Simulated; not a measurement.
# AgCl: stress in a strained cell

AgCl is deformed so: zz strain of -3 %. What stress and forces result, by LAPW, PAW and all-electron datasets made for the crystal?

Program: an electronic-structure code. Level of theory: DFT PBE, scalar-relativistic. These are calculated values, not measurements.

**1. The starting structure**

The structure is orthorhombic, space group Cmcm (No. 63). Conventional cell: a = 3.742 Å, b = 11.113 Å, c = 3.924 Å, α = 90.00°, β = 90.00°, γ = 90.00°. Around Ag (site symmetry m2m) lie 5 Cl at 2.73 to 2.91 Å and 2 Ag at 3.02 Å. Cl (site symmetry m2m) has 5 Ag at 2.73 to 2.91 Å as nearest neighbours.

Coordinates:

```
CELL_PARAMETERS angstrom
1.87091 -5.55660 0.00000
1.87091 5.55660 0.00000
0.00000 0.00000 3.92404
ATOMIC_POSITIONS crystal
Ag 0.39656 0.60344 0.75000
Ag 0.60344 0.39656 0.25000
Cl 0.86545 0.13455 0.25000
Cl 0.13455 0.86545 0.75000
```

Atoms are numbered in the order of the input: Ag1, Ag2, Cl3, Cl4.

**2. The deformed structure**

Space group Cmcm before, Cmcm after.

**3. LAPW, all electrons**

The input, input.yaml:

```yaml
crystal:
  lattice:
    - [1.870909703, -5.5565952358, 0.0]
    - [1.870909703, 5.5565952358, 0.0]
    - [0.0, 0.0, 3.8063162295]
  atoms:
    - { symbol: Ag, position: [0.3965554, 0.6034446, 0.75] }
    - { symbol: Ag, position: [0.6034446, 0.3965554, 0.25] }
    - { symbol: Cl, position: [0.86544873, 0.13455127, 0.25] }
    - { symbol: Cl, position: [0.13455127, 0.86544873, 0.75] }
kpoints:
  mp_grid: { grid: [9, 9, 8] }
  band_path:
    path:
      - [0.0, 0.0, 0.0]
      - [-0.5, 0.5, 0.0]
      - [-0.2783418463, 0.7216581537, 0.0]
      - [0.2783418463, 0.2783418463, 0.0]
      - [0.0, 0.0, 0.0]
      - [0.0, 0.0, 0.5]
      - [0.2783418463, 0.2783418463, 0.5]
      - [-0.2783418463, 0.7216581537, 0.5]
      - [-0.5, 0.5, 0.5]
    npoints: 5
scf:
  occupations: { method: fermi_dirac, width: 0.03 }
hamiltonian:
  xc: pbe
  pseudopotentials: { kind: all_electron, lapw: { basis_error: 0.001 } }
output:
  forces: true
  stress: true
  eigenvalues: true
```

Run with:

```bash
> dft run input.yaml --threads 1 --pin off --max-ram 6144MiB --backend cpu --events-out ev --progress --plain --runs-dir out
```

Output, shortened:

```text
LAPW: plane waves up to 7.672 Å⁻¹, error target 1.0e-3 eV per atom; small_component_spin mean_spin; Cl in spheres of 1.203 Å, 15 of its electrons in bands, Dirac shells []; Ag in spheres of 1.488 Å, 19 of its electrons in bands, Dirac shells []
[...]
Pseudopotentials: kind: all_electron
Pseudopotential: Ag, LAPW, valence charge 19, Koelling and Harmon's equation, gaussian nucleus
Pseudopotential: Cl, LAPW, valence charge 15, Koelling and Harmon's equation, gaussian nucleus
Functional definition: PBE
[...]
Crystal: 4 atoms, lattice volume = 79.140 Å³
Basis set: ecut = 224.23523308987438 eV, 613 PW (Γ), FFT grids on a1+a2, a2, a3, exchange–correlation at level 2
Bands: 41, of which v1, the nominal top of the filled ones, is band 34 counted from 1 (33 counted from 0)
Symmetry: 8 space group operations
Space group: Cmcm (ITA 63), of the structure as read, at distance tolerance 4.3e-5 Å
k-points: 125 of 648
[...]
SCF iter   1: F=—  HF=-314430.657695 eV  |F-HF|=—  |Δ(HF+E_count)|=         —  Δρ=2.41e-2  dr2=9.36e-1  ethr=1.37e-3  ⟨swp⟩=2.0  Hψ=33760  notcnv=0
[...]
the basis was enlarged: its passes take 354.4 KiB over the memory plan, 1 of 1 planned eigensolver slots
[...]
SCF iter   9: F=-314430.163258 eV  HF=-314430.163258 eV  |F-HF|=4.07e-9  |Δ(HF+E_count)|=   9.82e-8  Δρ=7.14e-6  dr2=5.65e-8  ethr=5.77e-10  ⟨swp⟩=2.8  Hψ=15150  notcnv=0
[...]
NSCF: frozen V_eff on 41 k-points
SCF converged after 9 iterations
Free energy (F): -314430.163258 eV
[...]
E sigma→0 (E₀):  -314430.163257 eV
Entropy (-TS):   -0.000002 eV (-0.001 meV/atom)
Fermi energy:    10.550373 eV
[...]
--- Forces (eV/Å), atoms counted from 1 ---
  atom   1  Ag     0.00000000     0.00221743     0.00000000
  atom   2  Ag     0.00000000    -0.00221743     0.00000000
  atom   3  Cl     0.00000000     0.05133068     0.00000000
  atom   4  Cl     0.00000000    -0.05133068     0.00000000
[...]
--- Stress (GPa, compression-positive) ---
        3.876690       0.000000       0.000000
        0.000000       3.155706       0.000000
        0.000000       0.000000       4.291203
  P = ⅓ Tr σ = 3.7745 GPa (37.745 kbar)
--- Band table (eV; the first three rows and the last of 125) ---
[...]
```

Wall time 100 s (1 thread of Arm Neoverse V1, shared host); peak memory 0.82 GiB.

In short: pressure 3.77 GPa; gap 0.46 eV, indirect from C0–Σ0 to Γ; largest force 0.051 eV/Å.

**4. PAW with frozen cores**

The input, input.yaml:

```yaml
crystal:
  lattice:
    - [1.870909703, -5.5565952358, 0.0]
    - [1.870909703, 5.5565952358, 0.0]
    - [0.0, 0.0, 3.8063162295]
  atoms:
    - { symbol: Ag, position: [0.3965554, 0.6034446, 0.75] }
    - { symbol: Ag, position: [0.6034446, 0.3965554, 0.25] }
    - { symbol: Cl, position: [0.86544873, 0.13455127, 0.25] }
    - { symbol: Cl, position: [0.13455127, 0.86544873, 0.75] }
kpoints:
  mp_grid: { grid: [9, 9, 8] }
scf:
  occupations: { method: fermi_dirac, width: 0.03 }
hamiltonian:
  xc: pbe
  pseudopotentials: { kind: paw }
output:
  forces: true
  stress: true
  eigenvalues: true
  efg: { contact_densities: true }
```

Run with:

```bash
> dft run input.yaml --threads 1 --pin off --max-ram 6144MiB --backend cpu --events-out ev --progress --plain --runs-dir out
```

Output, shortened:

```text
Ag: output.efg is read without spin–orbit coupling, which moves field gradients at and beside such atoms by some per cent and up to a factor of two; PAW files take it under magnetization.noncollinear and magnetization.spin_orbit
[...]
Pseudopotentials: kind: paw
Pseudopotential: Ag, paw, valence charge 19, recommended cutoff 420 eV (normal)
Pseudopotential: Cl, paw, valence charge 7, recommended cutoff 420 eV (normal)
[... 1 set-up line as earlier in the session ...]
[...]
Crystal: 4 atoms, lattice volume = 79.140 Å³
Basis set: ecut = 420 eV, 1553 PW (Γ), exchange–correlation on 80×80×54 points (8 copies of the dense FFT grid, shifted against one another)
Bands: 32, of which v1, the nominal top of the filled ones, is band 26 counted from 1 (25 counted from 0)
[... 2 set-up lines as earlier in the session ...]
k-points: 125 of 648
[...]
--- Stress (GPa, compression-positive) ---
        3.871912       0.000000       0.000000
        0.000000       3.152914       0.000000
        0.000000       0.000000       4.285637
  P = ⅓ Tr σ = 3.7702 GPa (37.702 kbar)
--- PAW observables at the nuclei: V_zz in 10²¹ V/m², potentials from the cell's mean, atoms counted from 1 ---
  atom   1  Ag V_zz =    +5.857257   η = 0.0650   by run symmetry: allowed
            electrostatic potential = -7476.401653 V   contact ρ = 948352.094390 e/Å³
  atom   2  Ag V_zz =    +5.857257   η = 0.0650   by run symmetry: allowed
            electrostatic potential = -7476.401653 V   contact ρ = 948352.094390 e/Å³
  atom   3  Cl V_zz =    -6.122667   η = 0.4611   by run symmetry: allowed
            electrostatic potential = -1778.967641 V   contact ρ = 24097.727839 e/Å³
  atom   4  Cl V_zz =    -6.122667   η = 0.4611   by run symmetry: allowed
            electrostatic potential = -1778.967641 V   contact ρ = 24097.727839 e/Å³
--- Band table (eV; the first three rows and the last of 125) ---
[...]
```

Wall time 15 s (1 thread of Arm Neoverse V1, shared host); peak memory 0.52 GiB.

In short: pressure 3.77 GPa; gap on the k mesh 0.48 eV; largest force 0.051 eV/Å; Vzz Ag1 5.86 (η = 0.07), Cl3 -6.12 (η = 0.46) (10²¹ V/m²).

**5. All-electron PAW on datasets made for the crystal**

input.yaml, as its differences from that of step 4:

```diff
@@ -16,3 +16,3 @@
   xc: pbe
-  pseudopotentials: { kind: paw }
+  pseudopotentials: { kind: all_electron, datasets: crystal }
 output:
```

Run with:

```bash
> dft run input.yaml --threads 1 --pin off --max-ram 6144MiB --backend cpu --events-out ev --progress --plain --runs-dir out
```

Output:

```text
hamiltonian.pseudopotentials.datasets: crystal makes datasets for this crystal and solves the spheres of its atoms anew in each pass: cutoff 260.0 eV, the density's 1040.0 eV; for an error of 0.50 meV an atom under PBE, 2.0 meV for the cell; an energy difference from a run of another recipe may be off by several times the error for the cell, under r2SCAN by more, where some 0.1 meV an atom stays at smaller errors; Cl in spheres of 1.312 Å, 7 of its electrons in bands; Ag in spheres of 1.376 Å, 11 of its electrons in bands, 8 on its site; only band paths and densities of states list, in semicore columns, the levels of the semicore shells that are solved separately: 4s of Ag, 4p of Ag
Ag: output.efg is read without spin–orbit coupling, which moves field gradients at and beside such atoms by some per cent and up to a factor of two; PAW files take it under magnetization.noncollinear and magnetization.spin_orbit
Engine: dft
[... 1 set-up line as earlier in the session ...]
Pseudopotential: Ag, paw, valence charge 19, recommended cutoff 260 eV (normal), Koelling and Harmon's equation, gaussian nucleus
Pseudopotential: Cl, paw, valence charge 7, recommended cutoff 260 eV (normal), Koelling and Harmon's equation, gaussian nucleus
[... 1 set-up line as earlier in the session ...]
  parameter kappa = 0.804
  parameter beta = 0.06672455060314922
  exchange = pbe_x(kappa = kappa, mu = beta*pi^2/3)
  correlation = pbe_c(beta = beta)
Crystal: 4 atoms, lattice volume = 79.140 Å³
Basis set: ecut = 260 eV, 753 PW (Γ), exchange–correlation on 64×64×48 points (8 copies of the dense FFT grid, shifted against one another)
Bands: 22, of which v1, the nominal top of the filled ones, is band 18 counted from 1 (17 counted from 0)
[... 2 set-up lines as earlier in the session ...]
k-points: 125 of 648
Non-local potential: Ag, projectors of the file, l = 0: 1, l = 1: 1, l = 2: 2
Non-local potential: Cl, projectors of the file, l = 0: 1, l = 1: 1, l = 2: 2
PAW form: soft (Blöchl's): semilocal exchange-correlation on the pseudo side does not see the compensation charge
PAW one-centre angular grid: Ag, 590 points (default); XC on its mesh's 1875 points in the sphere
PAW one-centre angular grid: Cl, 110 points (default); XC on its mesh's 1965 points in the sphere
Initial density: superposition of atomic densities (neutral atoms: chi_scale 0, normalization atom)
Initial wavefunctions: pseudopotential atomic-orbital guess
Functional: x = pbe(κ = 0.804, μ = 0.2195149727645171), c = pbe(β = 0.06672455060314922)
iter 1 solved again at ethr=4.26e-3 eV; its pass at ethr=1.00e-1 eV (dr2=1.53e0 eV) is discarded
SCF iter   1: F=—  HF=-314430.650438 eV  |F-HF|=—  |Δ(HF+E_count)|=         —  Δρ=2.96e-2  dr2=1.50e0  ethr=4.26e-3  ⟨swp⟩=3.2  Hψ=13490  notcnv=0
preconditioner: auto → Resta (q_TF=auto, 2.393 Å⁻¹)  ε∞=8.3  [insulator: Δε(μ)=0.381 eV  Ē_g=9.251 eV  σ=0.030 eV  W_gap=0.99  n_scr=18 (ndim 8)  ℏωp=25.0 eV  f_vac=0.000  D(μ)=0.00/eV (n_scr^D=0)  ε∞_Penn≈8.3]
SCF iter   2: F=—  HF=-314430.246342 eV  |F-HF|=—  |Δ(HF+E_count)|=   4.04e-1  Δρ=1.36e-2  dr2=2.97e-1  ethr=4.17e-3  ⟨swp⟩=3.0  Hψ=5818  notcnv=0  defer=2
iter 3 solved again at ethr=6.28e-5 eV; its pass at ethr=8.25e-4 eV (dr2=2.26e-2 eV) is discarded
SCF iter   3: F=—  HF=-314430.158177 eV  |F-HF|=—  |Δ(HF+E_count)|=   8.82e-2  Δρ=5.29e-3  dr2=2.27e-2  ethr=6.28e-5  ⟨swp⟩=2.2  Hψ=12691  notcnv=0  defer=8
SCF iter   4: F=—  HF=-314430.162859 eV  |F-HF|=—  |Δ(HF+E_count)|=   4.68e-3  Δρ=3.67e-3  dr2=7.35e-3  ethr=6.28e-5  ⟨swp⟩=3.5  Hψ=7452  notcnv=0  defer=17
SCF iter   5: F=—  HF=-314430.163964 eV  |F-HF|=—  |Δ(HF+E_count)|=   1.11e-3  Δρ=7.86e-4  dr2=4.01e-4  ethr=2.04e-5  ⟨swp⟩=2.1  Hψ=5507  notcnv=0  defer=4
SCF iter   6: F=—  HF=-314430.163923 eV  |F-HF|=—  |Δ(HF+E_count)|=   4.15e-5  Δρ=2.63e-4  dr2=5.26e-5  ethr=1.11e-6  ⟨swp⟩=2.7  Hψ=5990  notcnv=0  defer=6
SCF iter   7: F=—  HF=-314430.163955 eV  |F-HF|=—  |Δ(HF+E_count)|=   3.17e-5  Δρ=7.89e-5  dr2=5.23e-6  ethr=1.46e-7  ⟨swp⟩=3.0  Hψ=6632  notcnv=0  defer=3
SCF iter   8: F=—  HF=-314430.163957 eV  |F-HF|=—  |Δ(HF+E_count)|=   2.03e-6  Δρ=2.97e-5  dr2=9.27e-7  ethr=1.45e-8  ⟨swp⟩=2.9  Hψ=5188  notcnv=0  defer=2
SCF iter   9: F=-314430.163957 eV  HF=-314430.163957 eV  |F-HF|=2.19e-8  |Δ(HF+E_count)|=   9.22e-8  Δρ=9.42e-6  dr2=7.01e-8  ethr=2.58e-9  ⟨swp⟩=3.0  Hψ=6878  notcnv=0  defer=2
SCF 1 converged in 9 iterations: F = -314430.163960 eV  dr2 = 7.01e-8
  Residual-converged pass: ⟨swp⟩=3.8  Hψ=7422  notcnv=0  max |occ|·‖R‖ = 6.6e-6 eV (tolerance 6.7e-6 eV)  dr2=7.11e-8  dr2_onsite=3.36e-8  max |Δocc| = 4.2e-11
SCF converged after 9 iterations
Free energy (F): -314430.163960 eV
Harris-Foulkes:  -314430.163960 eV  (|F-HF|=2.19e-8)
Internal energy: -314430.163958 eV  (E = F + TS)
E sigma→0 (E₀):  -314430.163959 eV
Entropy (-TS):   -0.000002 eV (-0.001 meV/atom)
Past the cutoff: the bands carry plane waves up to 1.75 times it, of which those up to 1.5 times it add -0.000181 eV an atom, each by itself; the spheres take 0.000233 eV an atom off the energy for waves past 1.75 times it
By the cutoff:   a pressure is off by up to 0.007 GPa (1.2 times the spheres' own share and the shells' term, over an atom's volume, and 0.004 GPa: a bound that held against runs at twice the plane waves)
Past the cutoffs: a stress includes 0.0014 GPa for waves and charges beyond them, in addition to the slope of what the spheres take
In the spheres:  the bands' charges fall short by 3.1e-7 e at most (sound up to 1e-3), those of shells solved beside the bands by 3.0e-7 e (sound up to 5e-4)
Fermi energy:    10.550179 eV
--- Per-component energies (eV) ---
  The terms above E_closure are by the made datasets' own strengths, without shells solved beside the bands.
--- Forces (eV/Å), atoms counted from 1 ---
  atom   1  Ag     0.00000000     0.00211334     0.00000000
  atom   2  Ag     0.00000000    -0.00211334     0.00000000
  atom   3  Cl     0.00000000     0.05157352     0.00000000
  atom   4  Cl     0.00000000    -0.05157352     0.00000000
  max |Σ_I F_I| component: 0.00e0 eV/Å
--- Stress (GPa, compression-positive) ---
        3.879600       0.000000       0.000000
        0.000000       3.156876       0.000000
        0.000000       0.000000       4.293601
  P = ⅓ Tr σ = 3.7767 GPa (37.767 kbar)
  It holds what live shells' own plane waves past their cutoff add
--- PAW observables at the nuclei: V_zz in 10²¹ V/m², potentials from the cell's mean, atoms counted from 1 ---
  atom   1  Ag V_zz =    +5.834239   η = 0.0643   by run symmetry: allowed
            electrostatic potential = -7476.334227 V   contact ρ = 948354.662606 e/Å³
  atom   2  Ag V_zz =    +5.834239   η = 0.0643   by run symmetry: allowed
            electrostatic potential = -7476.334227 V   contact ρ = 948354.662606 e/Å³
  atom   3  Cl V_zz =    -6.070461   η = 0.4625   by run symmetry: allowed
            electrostatic potential = -1778.919222 V   contact ρ = 24122.564069 e/Å³
  atom   4  Cl V_zz =    -6.070461   η = 0.4625   by run symmetry: allowed
            electrostatic potential = -1778.919222 V   contact ρ = 24122.564069 e/Å³
--- Band table (eV; the first three rows and the last of 125) ---
  k-point 0: bands = ["-5.1342", "-4.4929", "5.5016", "6.6972", "6.7849", "6.9391", "6.9737", "7.2973", "7.3366", "7.4199", "7.6523", "7.6576", "7.7541", "7.7758", "7.9103", "8.3957", "8.5403", "8.6621", "10.7515", "13.4235"]
  k-point 1: bands = ["-5.0801", "-4.4808", "5.5447", "6.3258", "6.4552", "6.8001", "6.8692", "6.8833", "7.2085", "7.4046", "7.5989", "7.6820", "7.8352", "8.0523", "8.4178", "8.4784", "8.5628", "8.8331", "11.3422", "13.8398"]
  k-point 2: bands = ["-4.9344", "-4.4624", "5.5995", "5.6382", "6.0355", "6.2339", "6.3158", "6.7085", "7.3247", "7.3618", "7.6555", "7.7683", "7.8678", "8.0494", "8.6481", "8.7202", "9.3341", "9.3426", "12.4496", "14.8329"]
  k-point 124: bands = ["-4.5599", "-4.5599", "4.6040", "4.6040", "5.7664", "5.7664", "6.1788", "6.1788", "7.6707", "7.6707", "7.7237", "7.7237", "8.3467", "8.3467", "9.3644", "9.3644", "10.1906", "10.1906", "13.8708", "13.8708"]
```

Run time: 31 s. Hardware: 1 thread of Arm Neoverse V1, shared host; peak memory 0.88 GiB.

This run gives: pressure 3.78 GPa; gap on the k mesh 0.48 eV; largest force 0.052 eV/Å; Vzz Ag1 5.83 (η = 0.06), Cl3 -6.07 (η = 0.46) (10²¹ V/m²).

**6. Stress and forces compared**

Stress (GPa, compression positive):

| method | xx | yy | zz | yz | xz | xy |
| --- | --- | --- | --- | --- | --- | --- |
| LAPW | 3.88 | 3.16 | 4.29 | 0.00 | 0.00 | 0.00 |
| PAW | 3.87 | 3.15 | 4.29 | 0.00 | 0.00 | 0.00 |
| crystal datasets | 3.88 | 3.16 | 4.29 | 0.00 | 0.00 | 0.00 |

Forces (eV/Å):

| atom | LAPW x | LAPW y | LAPW z | PAW x | PAW y | PAW z | crystal datasets x | crystal datasets y | crystal datasets z |
| --- | --- | --- | --- | --- | --- | --- | --- | --- | --- |
| Ag1 | 0.000 | 0.002 | 0.000 | 0.000 | 0.002 | 0.000 | 0.000 | 0.002 | 0.000 |
| Ag2 | 0.000 | -0.002 | 0.000 | 0.000 | -0.002 | 0.000 | 0.000 | -0.002 | 0.000 |
| Cl3 | 0.000 | 0.051 | 0.000 | 0.000 | 0.051 | 0.000 | 0.000 | 0.052 | 0.000 |
| Cl4 | 0.000 | -0.051 | 0.000 | 0.000 | -0.051 | 0.000 | 0.000 | -0.052 | 0.000 |

```
          method  pressure (GPa)  gap on the k mesh (eV)  largest force (eV/Å)  Vzz Ag1 (10²¹ V/m²)  Vzz Cl3 (10²¹ V/m²)  SCF cycles, all passes
            LAPW            3.77                    0.48                 0.051                    –                    –                       9
             PAW            3.77                    0.48                 0.051                 5.86                -6.12                       6
crystal datasets            3.78                    0.48                 0.052                 5.83                -6.07                       9
```

**7. What came out**

| quantity | value |
| --- | --- |
| pressure | LAPW 3.77, PAW 3.77, crystal datasets 3.78 GPa |
| largest shear or deviatoric stress (LAPW) | 0.62 GPa |

The largest part of the stress beyond the pressure is 0.62 GPa in size, in the yy component; the atoms are carried along and not relaxed. No run of the undeformed cell stands beside it, so the pressure holds what the given cell had before the change. PAW: stress within 0.01 GPa of LAPW, forces within 1 meV/Å. Crystal datasets: stress within 0.01 GPa of LAPW, forces within 1 meV/Å.
